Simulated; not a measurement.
# Y: atomic chains

This session works out how chains of single atoms compare in energy, spacing and moment, starting from Y.

Method: DFT PBEsol, scalar-relativistic, plane waves, PAW.

2 further runs of the same task are left out: 1 that didn't finish, 1 set aside as unsound or not needed.

## (1) The structure to begin with

It takes space group P6_3/mmc (No. 194, hexagonal). The conventional cell has a = 3.598 Å, b = 3.598 Å, c = 5.585 Å, α = 90.00°, β = 90.00°, γ = 120.00°. Around Y (site symmetry -6m2) lie 12 Y at 3.48 to 3.60 Å.

Structure file:

```cif
data_structure
_symmetry_space_group_name_H-M 'P 1'
_symmetry_Int_Tables_number 1
_cell_length_a 3.5978
_cell_length_b 3.5978
_cell_length_c 5.5854
_cell_angle_alpha 90.000
_cell_angle_beta 90.000
_cell_angle_gamma 120.000
_cell_volume 62.61
loop_
_atom_site_label
_atom_site_type_symbol
_atom_site_fract_x
_atom_site_fract_y
_atom_site_fract_z
_atom_site_occupancy
Y1 Y 0.33333 0.66667 0.25000 1
Y2 Y 0.66667 0.33333 0.75000 1
```

This cell was relaxed beforehand with the same method: volume 31.31 Å³/atom, gap on the mesh none (metal).

## (2) Next: the zigzag chain

A free-standing chain of the crystal's atoms, periodic along c. Atoms and period relax; energies count from the bulk, -3795.0728 eV an atom.

The cell holds 2 Y: a = 10.400 Å, b = 9.300 Å, c = 5.638 Å, α = 90.00°, β = 90.00°, γ = 90.00°.

## (3) Relaxation

Pressure and volume refer to the whole cell with its vacuum; only the period along c may change.

input.yaml

```yaml
crystal:
  lattice:
    - [10.4, 0.0, 0.0]
    - [0.0, 9.3, 0.0]
    - [0.0, 0.0, 5.6383792426]
  atoms:
    - { symbol: "Y", position: [0.4322310187, 0.5, 0.0], spin: 1.5 }
    - { symbol: "Y", position: [0.5677689813, 0.5, 0.5], spin: 1.5 }
basis:
  ecutwfc: 420
kpoints:
  mp_grid: { grid: [1, 1, 12] }
hamiltonian:
  xc: pbesol
scf:
  occupations: { method: gaussian, width: 0.05 }
output:
  forces: true
  stress: true
  eigenvalues: true
  populations: true
  write_density: true
  write_potential: true
  elf: true
  volumetric_format: npy
magnetization:
  spin_polarized: true
relax:
  adjacent_minimum: "off"
  f_tol: 0.01
  max_steps: 45
  cell: { fix: [a, b, alpha, beta, gamma], stress_tol: 0.03 }
```

The run is started by

```bash
$ dft run input.yaml --threads 2 --pin off --max-ram 5120MiB --backend cpu --events-out ev --progress --plain --runs-dir out
```

What it wrote (excerpt; [...] marks lines left out):

```text
Warning: where an SCF of this run starts from atoms to list the orders of its open shells, Y (sites 0, 1, from 0) starts with 1.00 μB on its 4d shell, in the place of the 1.50 μB that the deck gives it: its open shells can hold no more by Hund's first rule. To start from spheres of the [...]
Warning: RAYON_NUM_THREADS=2 ignored (pool sized by the plan → 2); use --threads N
[...]
Pseudopotentials: kind: paw
Pseudopotential: Y, paw, valence charge 11, recommended cutoff 420 eV (normal), Y.paw
Functional definition: PBEsol
[...]
Crystal: 2 atoms, lattice volume = 545.344 Å³
Basis set: ecut = 420 eV, 10715 PW (Γ), exchange–correlation on 144×128×80 points (8 copies of the dense FFT grid, shifted against one another)
Bands: 17, of which v1, the nominal top of the filled ones, is band 11 counted from 1 (10 counted from 0)
Symmetry: 8 space group operations
[...]
relax step   2: F+E_penalty+E_count = -7583.91877682 eV  Δ(F+E_penalty+E_count) = -3.018e-2 eV  max|allowed force component| = 9.377e-2 eV/Å  Δτ_max = 0.0586 Å  P = -0.112 GPa  Ω = 542.900 Å³  energy of the carried Pulay correction = +3.324e-6 eV  fix = [a, b, alpha, beta, gamma]  [...]
relax step   3: F+E_penalty+E_count = -7583.92174329 eV  Δ(F+E_penalty+E_count) = -2.966e-3 eV  max|allowed force component| = 9.685e-2 eV/Å  Δτ_max = 0.0271 Å  P = -0.014 GPa  Ω = 538.707 Å³  energy of the carried Pulay correction = +9.061e-6 eV  fix = [a, b, alpha, beta, gamma]  [...]
SCF iter   1: F=—  HF=-7583.919327 eV  |F-HF|=—  |Δ(HF+E_count)|=         —  Δρ=1.14e-3 (↑1.14e-3 ↓9.60e-4)  dr2=3.69e-3  dr2_m=4.53e-3  M=3.835 μB ∫|m|=3.835 μB  β_m=0.65  ethr=1.77e-5  ⟨swp⟩=2.2  Hψ=1580  notcnv=0
```

## (4) The log goes on: zigzag chain of atoms

The log, continued:

```text
preconditioner: auto → Resta (q_TF=auto, 1.605 Å⁻¹)  ε∞=5.6  [insulator: Δε(μ)=0.138 eV  Ē_g=1.848 eV  σ=0.050 eV  W_gap=0.80  n_scr=38 (ndim 8)  ℏωp=4.0 eV  f_vac=0.630  D(μ)=3.45/eV (n_scr^D=8)  ε∞_Penn≈5.6  vacuum switching on, ρ_ref=2.5e-4 e/Å³]
spin=Collinear: Resta preconditioning applied to the charge; magnetization (m = ρ↑ − ρ↓) channel mixes plain (no charge-response kernel on spin).
SCF iter   2: F=—  HF=-7583.922814 eV  |F-HF|=—  |Δ(HF+E_count)|=   3.49e-3  Δρ=4.71e-4 (↑4.71e-4 ↓4.20e-4)  dr2=1.16e-3  dr2_m=8.38e-4  M=3.837 μB ∫|m|=3.837 μB  β_m=0.65  ethr=1.68e-5  ⟨swp⟩=2.2  Hψ=392  notcnv=0
SCF iter   3: F=—  HF=-7583.923668 eV  |F-HF|=—  |Δ(HF+E_count)|=   8.54e-4  Δρ=4.88e-5 (↑4.88e-5 ↓4.45e-5)  dr2=1.98e-4  dr2_m=3.14e-6  M=3.841 μB ∫|m|=3.841 μB  β_m=0.82  ethr=5.27e-6  ⟨swp⟩=2.1  Hψ=366  notcnv=0
SCF iter   4: F=—  HF=-7583.923711 eV  |F-HF|=—  |Δ(HF+E_count)|=   4.35e-5  Δρ=2.06e-5 (↑2.06e-5 ↓2.05e-5)  dr2=3.14e-5  dr2_m=9.29e-7  M=3.843 μB ∫|m|=3.843 μB  β_m=0.91  ethr=8.99e-7  ⟨swp⟩=2.0  Hψ=281  notcnv=0
SCF iter   5: F=—  HF=-7583.923738 eV  |F-HF|=—  |Δ(HF+E_count)|=   2.66e-5  Δρ=8.18e-6 (↑8.18e-6 ↓6.94e-6)  dr2=3.36e-6  dr2_m=5.70e-8  M=3.842 μB ∫|m|=3.842 μB  β_m=0.96  ethr=1.43e-7  ⟨swp⟩=2.0  Hψ=281  notcnv=0
SCF iter   6: F=—  HF=-7583.923742 eV  |F-HF|=—  |Δ(HF+E_count)|=   4.01e-6  Δρ=4.70e-6 (↑4.70e-6 ↓2.71e-6)  dr2=4.31e-7  dr2_m=1.77e-8  M=3.842 μB ∫|m|=3.842 μB  β_m=0.98  ethr=1.53e-8  ⟨swp⟩=2.0  Hψ=353  notcnv=0
iter 7 did not close the SCF: its close was put off for a magnetic moment that had not settled (scf_convergence_deferred on its scf_iter line)
SCF iter   7: F=-7583.923743 eV  HF=-7583.923743 eV  |F-HF|=8.40e-8  |Δ(HF+E_count)|=   6.64e-7  Δρ=1.33e-6 (↑1.33e-6 ↓1.17e-6)  dr2=6.06e-8  dr2_m=3.14e-9  M=3.842 μB ∫|m|=3.842 μB  β_m=0.99  ethr=9.09e-10  ⟨swp⟩=8.1  Hψ=1511  notcnv=0
SCF iter   8: F=-7583.923743 eV  HF=-7583.923743 eV  |F-HF|=1.65e-10  |Δ(HF+E_count)|=   1.17e-7  Δρ=3.99e-7 (↑3.96e-7 ↓3.99e-7)  dr2=9.38e-9  dr2_m=2.18e-10  M=3.842 μB ∫|m|=3.842 μB  ethr=2.75e-10  ⟨swp⟩=6.6  Hψ=1369  notcnv=0
SCF 4 converged in 8 iterations: F = -7583.923743 eV  dr2 = 9.38e-9
relax step   4: F+E_penalty+E_count = -7583.92374267 eV  Δ(F+E_penalty+E_count) = -1.999e-3 eV  max|allowed force component| = 1.346e-2 eV/Å  Δτ_max = 0.0465 Å  P = -0.016 GPa  Ω = 530.008 Å³  energy of the carried Pulay correction = +2.111e-5 eV  fix = [a, b, alpha, beta, gamma]  reactions: a -0.038, b -0.050 GPa  (8 SCF iters, dr2 threshold 2.00e-7 eV, accepted)
Crystal: 2 atoms, lattice volume = 533.377 Å³
Basis set: ecut = 420 eV, 10399 PW (Γ), exchange–correlation on 144×128×80 points (8 copies of the dense FFT grid, shifted against one another)
iter 1 solved again at ethr=2.99e-6 eV; its pass at ethr=3.10e-3 eV (dr2=6.58e-4 eV) is discarded
SCF iter   1: F=—  HF=-7583.924067 eV  |F-HF|=—  |Δ(HF+E_count)|=         —  Δρ=3.24e-4 (↑3.24e-4 ↓2.50e-4)  dr2=3.84e-4  dr2_m=3.35e-4  M=3.838 μB ∫|m|=3.838 μB  β_m=0.65  ethr=2.99e-6  ⟨swp⟩=3.1  Hψ=1603  notcnv=0
preconditioner: auto → Resta (q_TF=auto, 1.604 Å⁻¹)  ε∞=5.5  [insulator: Δε(μ)=0.138 eV  Ē_g=1.848 eV  σ=0.050 eV  W_gap=0.65  n_scr=38 (ndim 8)  ℏωp=3.9 eV  f_vac=0.636  D(μ)=3.05/eV (n_scr^D=8)  ε∞_Penn≈5.5  vacuum switching on, ρ_ref=2.5e-4 e/Å³]
spin=Collinear: Resta preconditioning applied to the charge; magnetization (m = ρ↑ − ρ↓) channel mixes plain (no charge-response kernel on spin).
SCF iter   2: F=—  HF=-7583.924408 eV  |F-HF|=—  |Δ(HF+E_count)|=   3.41e-4  Δρ=1.31e-4 (↑1.31e-4 ↓1.14e-4)  dr2=1.33e-4  dr2_m=6.13e-5  M=3.836 μB ∫|m|=3.836 μB  β_m=0.65  ethr=1.75e-6  ⟨swp⟩=1.6  Hψ=310  notcnv=0
SCF iter   3: F=—  HF=-7583.924477 eV  |F-HF|=—  |Δ(HF+E_count)|=   6.89e-5  Δρ=1.35e-5 (↑1.35e-5 ↓1.24e-5)  dr2=2.07e-5  dr2_m=1.16e-7  M=3.835 μB ∫|m|=3.835 μB  β_m=0.82  ethr=6.03e-7  ⟨swp⟩=2.5  Hψ=375  notcnv=0
SCF iter   4: F=—  HF=-7583.924480 eV  |F-HF|=—  |Δ(HF+E_count)|=   2.90e-6  Δρ=7.46e-6 (↑7.46e-6 ↓6.30e-6)  dr2=2.85e-6  dr2_m=1.06e-7  M=3.835 μB ∫|m|=3.835 μB  β_m=0.91  ethr=9.42e-8  ⟨swp⟩=2.0  Hψ=281  notcnv=0
SCF iter   5: F=—  HF=-7583.924483 eV  |F-HF|=—  |Δ(HF+E_count)|=   2.82e-6  Δρ=2.29e-6 (↑2.19e-6 ↓2.29e-6)  dr2=3.95e-7  dr2_m=5.18e-9  M=3.835 μB ∫|m|=3.835 μB  β_m=0.96  ethr=1.30e-8  ⟨swp⟩=2.0  Hψ=281  notcnv=0
SCF iter   6: F=—  HF=-7583.924483 eV  |F-HF|=—  |Δ(HF+E_count)|=   3.83e-7  Δρ=1.23e-6 (↑1.23e-6 ↓1.12e-6)  dr2=4.42e-8  dr2_m=2.32e-9  M=3.835 μB ∫|m|=3.835 μB  β_m=0.98  ethr=1.79e-9  ⟨swp⟩=2.0  Hψ=281  notcnv=0
SCF iter   7: F=—  HF=-7583.924484 eV  |F-HF|=—  |Δ(HF+E_count)|=   6.59e-8  Δρ=6.18e-7 (↑6.18e-7 ↓3.73e-7)  dr2=6.02e-9  dr2_m=3.53e-10  M=3.835 μB ∫|m|=3.835 μB  β_m=0.99  ethr=2.01e-10  ⟨swp⟩=2.0  Hψ=361  notcnv=0
SCF iter   8: F=-7583.924484 eV  HF=-7583.924484 eV  |F-HF|=1.28e-9  |Δ(HF+E_count)|=   8.73e-9  Δρ=1.63e-7 (↑1.61e-7 ↓1.63e-7)  dr2=1.50e-9  dr2_m=2.66e-11  M=3.835 μB ∫|m|=3.835 μB  ethr=2.74e-11  ⟨swp⟩=6.1  Hψ=1256  notcnv=0
SCF 5 converged in 8 iterations: F = -7583.924484 eV  dr2 = 1.50e-9
relax step   5: F+E_penalty+E_count = -7583.92448351 eV  Δ(F+E_penalty+E_count) = -7.408e-4 eV  max|allowed force component| = 6.093e-3 eV/Å  Δτ_max = 0.0122 Å  P = -0.027 GPa  Ω = 533.377 Å³  energy of the carried Pulay correction = +1.642e-5 eV  fix = [a, b, alpha, beta, gamma]  reactions: a -0.034, b -0.052 GPa  (8 SCF iters, dr2 threshold 1.13e-8 eV, accepted)
Initial wavefunctions: pseudopotential atomic-orbital guess (no wavefunctions were taken with the density)
iter 1 solved again at ethr=1.47e-7 eV; its pass at ethr=3.10e-3 eV (dr2=3.23e-5 eV) is discarded
SCF iter   1: F=—  HF=-7583.924413 eV  |F-HF|=—  |Δ(HF+E_count)|=         —  Δρ=1.26e-6 (↑1.16e-6 ↓1.26e-6)  dr2=3.69e-9  dr2_m=9.27e-10  M=3.835 μB ∫|m|=3.835 μB  β_m=0.65  ethr=1.47e-7  ⟨swp⟩=4.6  Hψ=2033  notcnv=0
eigensolver tolerance schedule: the retry pair's looser diagonalisation over-reported the residual by 8737.14 of it (diagonalisation noise at 0.71 of the residual, at the tolerance the schedule requests for it); recorded, not acted on — ethr = c·dr2/N_el stays at c = 1.0e-1
preconditioner: auto → Resta (q_TF=auto, 1.604 Å⁻¹)  ε∞=5.5  [insulator: Δε(μ)=0.138 eV  Ē_g=1.848 eV  σ=0.050 eV  W_gap=0.64  n_scr=38 (ndim 8)  ℏωp=3.9 eV  f_vac=0.634  D(μ)=3.01/eV (n_scr^D=8)  ε∞_Penn≈5.5  vacuum switching on, ρ_ref=2.5e-4 e/Å³]
spin=Collinear: Resta preconditioning applied to the charge; magnetization (m = ρ↑ − ρ↓) channel mixes plain (no charge-response kernel on spin).
SCF iter   2: F=—  HF=-7583.924466 eV  |F-HF|=—  |Δ(HF+E_count)|=   5.25e-5  Δρ=4.23e-7 (↑4.04e-7 ↓4.23e-7)  dr2=6.46e-10  dr2_m=1.20e-10  M=3.835 μB ∫|m|=3.835 μB  β_m=0.63  ethr=1.68e-11  ⟨swp⟩=3.2  Hψ=497  notcnv=0
SCF iter   3: F=—  HF=-7583.924466 eV  |F-HF|=—  |Δ(HF+E_count)|=   3.19e-9  Δρ=5.67e-8 (↑5.67e-8 ↓4.90e-8)  dr2=5.30e-11  dr2_m=2.98e-12  M=3.835 μB ∫|m|=3.835 μB  β_m=0.68  ethr=2.94e-12  ⟨swp⟩=2.8  Hψ=374  notcnv=0
SCF iter   4: F=—  HF=-7583.924466 eV  |F-HF|=—  |Δ(HF+E_count)|=  1.36e-10  Δρ=2.06e-8 (↑2.06e-8 ↓1.36e-8)  dr2=1.98e-11  dr2_m=3.83e-13  M=3.835 μB ∫|m|=3.835 μB  β_m=0.84  ethr=1.00e-12  ⟨swp⟩=2.0  Hψ=257  notcnv=0
SCF iter   5: F=-7583.924466 eV  HF=-7583.924466 eV  |F-HF|=3.64e-12  |Δ(HF+E_count)|=  4.00e-11  Δρ=6.39e-9 (↑6.39e-9 ↓5.84e-9)  dr2=3.49e-12  dr2_m=2.70e-14  M=3.835 μB ∫|m|=3.835 μB  ethr=1.00e-12  ⟨swp⟩=5.4  Hψ=1008  notcnv=0
SCF 6 converged in 5 iterations: F = -7583.924466 eV  dr2 = 3.49e-12
relax step   6: F+E_penalty+E_count = -7583.92446590 eV  Δ(F+E_penalty+E_count) = +1.761e-5 eV  max|allowed force component| = 6.067e-3 eV/Å  Δτ_max = 0.0000 Å  P = -0.027 GPa  Ω = 533.377 Å³  fix = [a, b, alpha, beta, gamma]  reactions: a -0.034, b -0.052 GPa  stress off target by 5.14e-3 GPa on what of the cell is left free  SCF on the basis re-selected at this cell (its energy is not comparable with the rows above)  (5 SCF iters)
basis re-selected at this cell: Δ(F+E_penalty+E_count) = +1.761e-5 eV, ΔP = +0.000 GPa vs the last step (what re-selecting the basis moved, of the pressure what is left beyond the Pulay correction that the steps carried, after the strain that the cell walked since its last selection, with what the two solves' SCF thresholds leave and, on support functions, any second-order correction that the steps lacked; it is no measure of the basis error at this ecutwfc). This SCF's stress stands 5.14e-3 GPa from its target on what of the cell is left free (relax.cell.stress_tol is 3.00e-2 GPa) and its largest allowed force component is 6.07e-3 eV/Å (relax.f_tol is 1.00e-2 eV/Å): within both
WARN: The output density's exchange-correlation potential varies sharply where the density is thin. Do not read a vacuum level from v_tot or v_xc, or from such a field of the output density. On a cell that repeats whose density bears no net charge and no dipole along the vacuum's axis use v_es (v_loc + v_h of the components); under efield.dipole_correction with no amplitude use v_es + v_field, which holds any external_charges[].barrier, or the levels of the report's work_function block, which leave it out; under a non-zero efield.amplitude the vacuum is tilted and has no level; on a cell that repeats and bears such a dipole with no correction it is tilted too, and efield.dipole_correction with no amplitude gives each side of its ramp a level where efield: is served; in a cell that repeats whose density bears a net charge (total_charge, or a fill off its count) it is curved and has none; of a slab under crystal.periodic whose density bears no net charge use v_es, which has a level on each side, short of where the two are joined; of another it falls or rises all the way out and has none; of a slab beside external_charges read slab_vacuum_level instead, which it has where they leave it neutral. The grid or the basis barely resolves most such structure, and the values can differ between equally converged runs; as a rule a tighter scf.convergence.dr2_threshold does not remove it. Where the density itself ripples (under the LDA too) a higher basis.ecutwfc lessens it. The files hold the spikes' plane waves up to the density's cutoff. Files: v_tot_of_output_density and the like, and their columns of v_z.tsv (output.write_potential); v_xc_of_output_density and the like, and their columns of v_comp_z.tsv (output.write_potential_components). Measured: with its Gaussian average of σ = 0.25 Å subtracted twice, the exchange-correlation potential is over 0.1 eV at 25434 of the grid points where the equally averaged density (valence and model cores) is under 1e-3 e/Å³, and 6.57 eV at the most among them, at an averaged density of 1.3e-5 e/Å³. The input density's (outcome.potential() and, of a run that writes arrays, v_tot and v_xc) is over 0.1 eV, so measured, at 25430 points of its own thin density, 6.57 eV at the most. See output.write_potential in the manual, Limitations
SCF converged after 5 iterations
Magnetization: 3.8353 μB (12.9177 up, 9.0823 down)
Absolute magnetization: 3.8354 μB (∫|ρ↑−ρ↓|, with the PAW one-centre terms)
Spin contamination: 0.0140 ħ² per cell (⟨S²⟩ above its minimum at these occupations)
Per-site moments (μB) at R_I (Å): [(0.8564495445991888, 1.258655805356296), (0.8564495445991888, 1.258655805356296)]
Free energy (F): -7583.924466 eV
Harris-Foulkes:  -7583.924466 eV  (|F-HF|=3.64e-12)
Internal energy: -7583.920700 eV  (E = F + TS)
E sigma→0 (E₀):  -7583.922583 eV
Entropy (-TS):   -0.003766 eV (-1.883 meV/atom)
Fermi energy:    -1.281810 eV
--- Per-component energies (eV) ---
  E_band       = -490.075824
  E_kinetic    = 608.919275
  E_local      = -3512.182436  (includes V_loc(G=0)·N_el)
  E_nonlocal   = 105.698409
  E_hartree    = 1403.713670
  E_xc         = -338.572363
  E_vxc        = -390.007373  (∫ρ·V_xc dr)
  E_paw        = -5547.398620  (= ΣΔE_a)
  E_vpaw       = -109.930973  (= ΣTr[D̂ρ^β])
  E_aug_tail   = 0.000005  (compensation charges beyond the density's cutoff)
  E_ewald      = -304.396185
  E_core_change = 0.297546  (= ΣΔE_core)
  E_smearing   = -0.003766  (= −TS)
  E_closure    = -0.000000  (closes the sum)
  Σ components = -7583.924466   (vs F -7583.924466, Δ=0.00e0)
--- Forces (eV/Å), atoms counted from 1 ---
  atom   1  Y      0.00606729    -0.00000000     0.00000000
  atom   2  Y     -0.00606729    -0.00000000    -0.00000000
  max |Σ_I F_I| component: 8.67e-19 eV/Å
--- Stress (GPa, compression-positive) ---
       -0.033511       0.000000      -0.000000
        0.000000      -0.051576       0.000000
       -0.000000       0.000000       0.005138
  P = ⅓ Tr σ = -0.0266 GPa (-0.266 kbar)
--- Band table (eV; the first three rows and the last of 14) ---
  k-point 0 ↑: bands = ["-45.1031", "-44.9641", "-25.5154", "-25.2376", "-25.2348", "-25.1342", "-25.0876", "-24.5671", "-4.0968", "-1.8886", "-1.7596", "-1.3271", "-1.0284", "-0.7541", "-0.6769", "-0.6644", "-0.4642"]
  k-point 1 ↑: bands = ["-45.1008", "-44.9665", "-25.5113", "-25.2428", "-25.2323", "-25.1241", "-25.0901", "-24.5765", "-4.0487", "-1.8975", "-1.8306", "-1.3298", "-1.0622", "-0.7477", "-0.7214", "-0.7029", "-0.5487"]
  k-point 2 ↑: bands = ["-45.0939", "-44.9735", "-25.4990", "-25.2578", "-25.2251", "-25.0976", "-25.0947", "-24.6043", "-3.9061", "-1.9814", "-1.9135", "-1.3994", "-1.1572", "-0.9428", "-0.8189", "-0.5640", "-0.3503"]
  k-point 6 ↓: bands = ["-44.5424", "-44.5424", "-24.7610", "-24.7610", "-24.6007", "-24.6007", "-24.1634", "-24.1634", "-1.3706", "-1.3706", "-0.9825", "-0.9825", "-0.5278", "-0.5278", "0.4002", "0.4002", "0.8417"]
--- Relaxed structure (5 steps of the walk, 5 accepted, 1 SCFs on fresh bases) ---
  F+E_penalty+E_count = -7583.92446590 eV   max|allowed force component| = 6.067e-3 eV/Å   (the final SCF, on the basis selected at the relaxed cell)
  cell:  # Å, volume = 533.3768 Å³
    - [10.4, 6.162997082942847e-138, 3.777557579260697e-113]
    - [5.511141622246969e-138, 9.3, 2.5261208948877564e-128]
    - [2.048009831022098e-113, 1.531529851401426e-128, 5.514648467699639]
  atoms:
    - { symbol: Y, position: [0.43717697730568944, 0.5, 5.550783379646667e-35] }
    - { symbol: Y, position: [0.5628230226943106, 0.5, 0.5] }
--- Löwdin populations: 2 sites ---
  site symbol       q [e]    m [muB]
     0      Y     10.9217     1.8458
     1      Y     10.9217     1.8458
  spilling = 0.007118 (of n_electrons = 22.000000)
```

It took 59 s on 2 threads of AMD EPYC 7R43 (Zen 3), shared host; peak memory 0.74 GiB.

The steps of the relaxation:

```
step  energy from step 1 (eV/cell)  largest force component (eV/Å)  pressure (GPa)  volume (Å³)
   1                        0.0000                          0.2709           -0.20       545.34
   2                       -0.0302                          0.0938           -0.11       542.90
   3                       -0.0331                          0.0968           -0.01       538.71
   4                       -0.0351                          0.0135           -0.02       530.01
   5                       -0.0359                          0.0061           -0.03       533.38
   6                       -0.0359                          0.0061           -0.03       533.38
```

Step 1 is the start. Step 6 repeats the geometry before on a plane-wave basis chosen anew for that cell, so the energy can jump there without any move; the table keeps such jumps.

| input's cell | before | after | change |
| --- | --- | --- | --- |
| a (Å) | 10.400 | 10.400 | +0.0 % |
| b (Å) | 9.300 | 9.300 | +0.0 % |
| c (Å) | 5.638 | 5.515 | -2.2 % |
| volume (Å³/atom) | 272.67 | 266.69 | -2.2 % |

The largest move, 0.05 Å, apart from the change of the cell, is shared by several atoms, Y1 among them.

Site by site:

```
atom  moment in the atom's sphere (μB)  Löwdin electrons
  Y1                              0.86             10.92
  Y2                              0.86             10.92
```

The Löwdin counts miss 0.16 of the 22 electrons, which the atomic orbitals do not span, so they are no charges.

Density in a lattice plane of the grid's cell (edges 10.40 and 5.51 Å, at 0.500 of the third edge), which holds Y.

Values in e/Å³, 6 rows by 12 columns:
```
0.00 0.00 0.00 0.01 0.10 0.79 0.38 0.11 0.04 0.01 0.00 0.00
0.00 0.00 0.00 0.01 0.04 0.11 0.38 0.79 0.10 0.01 0.00 0.00
0.00 0.00 0.00 0.01 0.03 0.09 2.18 3.55 0.39 0.01 0.00 0.00
0.00 0.00 0.00 0.01 0.04 0.11 0.38 0.79 0.10 0.01 0.00 0.00
0.00 0.00 0.00 0.01 0.10 0.79 0.38 0.11 0.04 0.01 0.00 0.00
0.00 0.00 0.00 0.01 0.39 3.55 2.18 0.09 0.03 0.01 0.00 0.00
```
Columns run along the first of these edges and rows up along the second, over one cell in 12 and 6 even steps from the bottom left corner. Atoms in the plane (fractional): Y at (0.44, 0.00), Y at (0.56, 0.50).

ELF in the same plane.

Ten even steps from '0' (0.00) to '9' (0.85):
```
000011103899723665420000
000012221244235555421000
000012455553244212221000
000002456632799830111000
000001356523976950011000
000002456632799830111000
000012455553244212221000
000012221244235555421000
000011103899723665420000
000011005967932565310000
```
Columns run along the first of these edges and rows up along the second, over one cell in 24 and 10 even steps from the bottom left corner. Atoms in the plane (fractional): Y at (0.44, 0.00), Y at (0.56, 0.50).

Both are smooth fields of the valence electrons: close to the nuclei they are not physical.

Spin density (up less down) in a lattice plane of the grid's cell (edges 10.40 and 5.51 Å, at 0.500 of the third edge), which holds Y.

Values in e/Å³, 6 rows by 12 columns:
```
0.00 0.00 0.00 0.00 0.03 0.12 0.09 0.06 0.02 0.00 0.00 0.00
0.00 0.00 0.00 0.00 0.02 0.06 0.09 0.12 0.03 0.00 0.00 0.00
0.00 0.00 0.00 0.00 0.02 0.05 0.05 0.09 0.05 0.00 0.00 0.00
0.00 0.00 0.00 0.00 0.02 0.06 0.09 0.12 0.03 0.00 0.00 0.00
0.00 0.00 0.00 0.00 0.03 0.12 0.09 0.06 0.02 0.00 0.00 0.00
0.00 0.00 0.00 0.00 0.05 0.09 0.05 0.05 0.02 0.00 0.00 0.00
```
Columns run along the first of these edges and rows up along the second, over one cell in 12 and 6 even steps from the bottom left corner. Atoms in the plane (fractional): Y at (0.44, 0.00), Y at (0.56, 0.50).

The highest ELF values outside the cores: 0.74 outside the outer layer, 2.3 Å from Y.

Read-outs of the relaxation:

| Item | Value |
| --- | --- |
| excess energy (eV per host atom) | 3.112 |
| period (Å) | 5.515 |
| gap on the mesh (eV) | 0 |
| moment (μB per cell) | 3.84 |

## (5) Building the ladder chain

It is made as the one before and holds 4 Y.

The cell holds 4 Y: a = 12.300 Å, b = 9.300 Å, c = 6.265 Å, α = 90.00°, β = 90.00°, γ = 90.00°.

[end of part 1 of 4]
